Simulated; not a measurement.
**B₂H₇NSi: trial inputs and their diagnosis**

Aim: try 3 inputs for B₂H₇NSi as typed, read how each ends, and find what has to change.

The runs use an electronic-structure code, Gaussian basis; the settings change from run to run.

### 1 The geometry

The geometry comes from an earlier relaxation with PBE0-D4 in a triple-zeta def2 set; it is a stationary point, not always the lowest conformer.

SMILES `BB(N)[SiH3]`, 11 atoms, charge 0, spin multiplicity 1.

Atoms are counted from 1 here; the program's logs count them from 0.

Bond lengths: B1–B2 1.645 Å, B1–H5 1.201 Å, B1–H6 1.201 Å, B2–N3 1.390 Å, B2–Si4 2.048 Å, N3–H7 1.007 Å, N3–H8 1.007 Å, Si4–H9 1.490 Å, Si4–H10 1.496 Å, Si4–H11 1.490 Å. Angles: B2–B1–H5 121.7°, B2–B1–H6 121.8°, H5–B1–H6 115.8°, B1–B2–N3 132.3°, B1–B2–Si4 111.5°, N3–B2–Si4 116.2°, B2–N3–H7 123.5°, B2–N3–H8 123.5°, H7–N3–H8 113.0°, B2–Si4–H9 112.4°, B2–Si4–H10 109.2°, B2–Si4–H11 112.4°, H9–Si4–H10 107.7°, H9–Si4–H11 107.3°, H10–Si4–H11 107.7°.

### 2 Input 1

The input, in.yaml:

```yaml
crystal:
  periodic: [false, false, false]
  atoms:
    - {symbol: B, position_ang: [-0.615574, 0.884512, 0.028596]}
    - {symbol: B, position_ang: [-0.216749, 0.022716, 0.269130]}
    - {symbol: N, position_ang: [-0.337715, -0.526504, 0.994294]}
    - {symbol: Si, position_ang: [0.764130, -0.321168, -0.718126]}
    - {symbol: H, position_ang: [-1.375810, 1.088147, -0.487020]}
    - {symbol: H, position_ang: [-0.322831, 1.761919, 0.271886]}
    - {symbol: H, position_ang: [-0.798592, -0.522329, 1.519642]}
    - {symbol: H, position_ang: [0.022607, -1.215256, 1.048733]}
    - {symbol: H, position_ang: [0.301442, -0.355449, -1.671344]}
    - {symbol: H, position_ang: [1.197013, -1.063497, -0.467012]}
    - {symbol: H, position_ang: [1.311584, 0.328939, -0.667822]}
basis:
  gaussian: {orbitals: def2-TZVPD}
hamiltonian: {xc: {name: wB97M-V}}
```

Launch:

```sh
$ dft run in.yaml --threads 2 --pin off --events-out ev --progress --plain --max-ram 4352MiB
```

Standard output:

```text
Functional definition: wB97M-V
  name "wB97M-V"
  cite "Mardirossian & Head-Gordon, J. Chem. Phys. 144, 214110 (2016) doi:10.1063/1.4952647"
  cite "Becke, J. Chem. Phys. 107, 8554 (1997) doi:10.1063/1.475007"
  cite "Vydrov & Van Voorhis, J. Chem. Phys. 133, 244103 (2010) doi:10.1063/1.3521275"
  # Of w^i u^j: cxij and so on, Table III.
  parameter omega = 0.3/bohr
  parameter cx = 0.15
  parameter cx01 = 1.007
  parameter cx10 = 0.259
  parameter css00 = 0.443
  parameter css04 = -1.437
  parameter css10 = -4.535
  parameter css20 = -3.390
  parameter css43 = 4.278
  parameter cos00 = 1.000
  parameter cos10 = 1.358
  parameter cos20 = 2.924
  parameter cos21 = -8.812
  parameter cos60 = -1.390
  parameter cos61 = 9.142
  parameter b = 6.0
  parameter c = 0.01
  gx(w, u) = 1 - cx + cx01*u + cx10*w
  gss(w, u) = css00 + css04*u^4 + css10*w + css20*w^2 + css43*w^4*u^3
  gos(w, u) = cos00 + cos10*w + (cos20 + cos21*u)*w^2 + (cos60 + cos61*u)*w^6
  exchange = spin_sum(e_x_unif_sr(omega)*gx(b97_w, b97_u_x)) + cx*exact_x_sr(omega) + exact_x_lr(omega)
  correlation = spin_sum(e_c_pw_mod_same_spin*gss(b97_w, b97_u_same))
      + integral(e_c_pw_mod_opposite_spin*gos(b97_w_opposite, b97_u_opposite)) + vv10(b, c)
1150 factors; their error is unknown
472 factors; integrals over basis functions are off by at most 2.4e-6 eV
mean field evaluation 1: about -10745.0075 eV, gradient 1.1e2 eV
mean field evaluation 2: about -10708.7110 eV, gradient 1.4e2 eV
mean field evaluation 4: about -10767.4522 eV, gradient 8.4e0 eV
mean field evaluation 8: about -10767.5899 eV, gradient 1.9e-1 eV
mean field evaluation 16: about -10767.5865 eV, gradient 6.6e-4 eV
mean field -10767.58645928 eV, -395.7015038463 hartree, gradient 5.2e-5 eV, S^2 0.000000; 0 other end points of the search recorded, 1 dependent functions left out
reference -10767.58653462 eV, -395.7015066150 hartree; 19, 19 occupied and 197, 197 virtual orbitals, 1150 factors
Total energy: -10767.58653462 eV, -395.7015066150 hartree
```

Run time: 8.5 s. Hardware: 2 threads of INTEL XEON PLATINUM 8581C at 2.10GHz, shared host; peak memory 0.58 GiB.

What is wrong: It ended without an error, which proves nothing about the input. The geometry is squeezed well below its size. The shortest distance is 0.70 Å (N3–H7), against 1.01 Å in the relaxed molecule. Its energy is no property of the relaxed molecule. Cure: use the relaxed coordinates.

### 3 Input 2

The input, in.yaml:

```yaml
crystal:
  periodic: [false, false, false]
  atoms:
    - {symbol: B, position_ang: [-1.025956, 1.474187, 0.047660]}
    - {symbol: B, position_ang: [-0.309641, 0.032451, 0.384472]}
    - {symbol: N, position_ang: [-0.482451, -0.877506, 1.420419]}
    - {symbol: Si, position_ang: [1.091615, -0.458812, -1.025894]}
    - {symbol: H, position_ang: [-1.965442, 1.554496, -0.695743]}
    - {symbol: H, position_ang: [-0.538052, 2.517027, 0.388409]}
    - {symbol: H, position_ang: [-1.140846, -0.746184, 2.170917]}
    - {symbol: H, position_ang: [0.037678, -1.736081, 1.498190]}
    - {symbol: H, position_ang: [0.502403, -0.592415, -2.387634]}
    - {symbol: H, position_ang: [1.710018, -1.772495, -0.667160]}
    - {symbol: H, position_ang: [2.185974, 0.548232, -1.113037]}
basis:
  gaussian: {orbitals: def2-mTZVPP}
magnetization: {spin_polarized: true, initial_magnetization: 6}
hamiltonian: {xc: {name: PBEsol}}
output: {forces: true}
```

Launched as before.

Standard output:

```text
Functional definition: PBEsol
  name "PBEsol"
  cite "Perdew et al., Phys. Rev. Lett. 100, 136406 (2008) doi:10.1103/PhysRevLett.100.136406"
  cite "Perdew, Burke & Ernzerhof, Phys. Rev. Lett. 77, 3865 (1996) doi:10.1103/PhysRevLett.77.3865"
  parent pbesol
  exchange = pbesol_x
  correlation = pbesol_c
1152 factors; their error is unknown
mean field evaluation 1: about -10757.3140 eV, gradient 6.0e1 eV
mean field evaluation 2: about -10373.2649 eV, gradient 1.9e2 eV
mean field evaluation 4: about -10766.4829 eV, gradient 3.9e1 eV
mean field evaluation 8: about -10782.0449 eV, gradient 6.1e0 eV
mean field evaluation 16: about -10782.3689 eV, gradient 7.0e-4 eV
mean field evaluation 32: about -10781.4738 eV, gradient 6.3e0 eV
mean field evaluation 64: about -10782.4193 eV, gradient 8.6e-4 eV
mean field evaluation 96: about -10780.7414 eV, gradient 2.4e0 eV
mean field evaluation 128: about -10781.1957 eV, gradient 9.0e0 eV
mean field evaluation 160: about -10781.9077 eV, gradient 5.6e0 eV
mean field evaluation 192: about -10782.0493 eV, gradient 4.9e-1 eV
mean field -10782.41927148 eV, -396.2465996407 hartree, gradient 4.3e-6 eV, S^2 12.005270; 16 other end points of the search recorded, 0 dependent functions left out
the calculation of the forces begins
reference -10782.41933094 eV, -396.2466018256 hartree; 22, 16 occupied and 102, 108 virtual orbitals, 1152 factors
Total energy: -10782.41933094 eV, -396.2466018256 hartree
Atom 0 at    -1.025956     1.474187     0.047660 Å, force     1.147219    -1.551599    -0.121738 eV/Å
Atom 1 at    -0.309641     0.032451     0.384472 Å, force     1.826174     1.593354    -3.819721 eV/Å
Atom 2 at    -0.482451    -0.877506     1.420419 Å, force    -1.308227    -1.375286     2.945885 eV/Å
Atom 3 at     1.091615    -0.458812    -1.025894 Å, force    -0.795650    -0.582338     1.570915 eV/Å
Atom 4 at    -1.965442     1.554496    -0.695743 Å, force    -1.228419     1.042709    -0.843604 eV/Å
Atom 5 at    -0.538052     2.517027     0.388409 Å, force    -0.084577     1.815488     0.026739 eV/Å
Atom 6 at    -1.140846    -0.746184     2.170917 Å, force    -1.293805     0.376345     1.369331 eV/Å
Atom 7 at     0.037678    -1.736081     1.498190 Å, force     1.738769    -2.564407    -0.013551 eV/Å
Atom 8 at     0.502403    -0.592415    -2.387634 Å, force    -0.552543     0.315759    -1.115303 eV/Å
Atom 9 at     1.710018    -1.772495    -0.667160 Å, force    -0.057828    -0.180245     0.233472 eV/Å
Atom 10 at     2.185974     0.548232    -1.113037 Å, force     0.608886     1.110220    -0.232425 eV/Å
Dipole moment:    -0.053391     0.132117    -0.047714 e Å
```

Wall time 15 s (2 threads of INTEL XEON PLATINUM 8581C at 2.10GHz, shared host).

What is wrong: It ended without an error, which proves nothing about the input. The spin is set far too high for this molecule. It asks for 6 unpaired electrons; the ground state has 0. Its energy belongs to an excited spin state, not the ground state. Cure: set initial_magnetization back to that of the ground state.

### 4 Input 3

The input, in.yaml:

```yaml
crystal:
  periodic: [false, false, false]
  atoms:
    - {symbol: B, position_ang: [-1.025956, 1.474187, 0.047660]}
    - {symbol: B, position_ang: [-0.309641, 0.032451, 0.384472]}
    - {symbol: N, position_ang: [-0.482451, -0.877506, 1.420419]}
    - {symbol: Si, position_ang: [1.091615, -0.458812, -1.025894]}
    - {symbol: H, position_ang: [-1.965442, 1.554496, -0.695743]}
    - {symbol: H, position_ang: [-0.538052, 2.517027, 0.388409]}
    - {symbol: H, position_ang: [-1.140846, -0.746184, 2.170917]}
    - {symbol: H, position_ang: [0.037678, -1.736081, 1.498190]}
    - {symbol: H, position_ang: [0.502403, -0.592415, -2.387634]}
    - {symbol: H, position_ang: [1.710018, -1.772495, -0.667160]}
    - {symbol: H, position_ang: [2.185974, 0.548232, -1.113037]}
basis:
  gaussian: {orbitals: cc-pVTZ-DK, fitting: {mean_field: def2-universal-jkfit}}
magnetization: {spin_polarized: true, initial_magnetization: 0}
hamiltonian: {xc: {name: SPW92}}
accuracy: high
scf: {lower_state_search: light}
multiplicity: 3
output: {forces: true}
```

Launched as before.

Standard output:

```text
Error: YAML parse error: error: line 21 column 1: unknown field `multiplicity`, expected one of crystal, accuracy, basis, kpoints, hamiltonian, magnetization, projection, total_charge, correlation, batch, efield, external_charges, scf, relax, neb, saddle, md, ramp, phonons, dielectric, real_time, elastic, magnetic_configurations, gw, evaluate, workflow, output, checkpoint, execution
  --> <input>:21:1
   |
19 | accuracy: high
20 | scf: {lower_state_search: light}
21 | multiplicity: 3
   | ^ unknown field `multiplicity`, expected one of crystal, accuracy, basis, kpoints, hamiltonian, magnetization, projection, total_charge, correlation, batch, efield, external_charges, scf, relax, neb, saddle, md, ramp, phonons, dielectric, real_time, elastic, magnetic_configurations, gw, evaluate, workflow, output, checkpoint, execution
22 | output: {forces: true}
   |
```

Wall time 0.05 s (2 threads of INTEL XEON PLATINUM 8581C at 2.10GHz, shared host).

**Diagnosis.** The program refused the input. The input holds a key that doesn't belong there. Cure: remove the key, or spell it as the input reference has it.

### 5 How the tries ended

```csv
input,level,ended,cause,time
1,wB97M-V/def2-TZVPD,converged,the geometry is squeezed well below its size,8.5 s
2,PBEsol/def2-mTZVPP,converged,the spin is set far too high for this molecule,15 s
3,SPW92/cc-pVTZ-DK,refused,the input holds a key that doesn't belong there,0.05 s
```

In words: 2 converged, 1 refused. A refusal costs next to no computing time. The dangerous case is the input that converges on a wrong geometry, charge, spin, basis or grid: often only a look at the input shows it.

Hardware used for the timed runs behind this: 2 threads of Intel Xeon Platinum 8581C. The machines were shared with other jobs. The program was a development build.
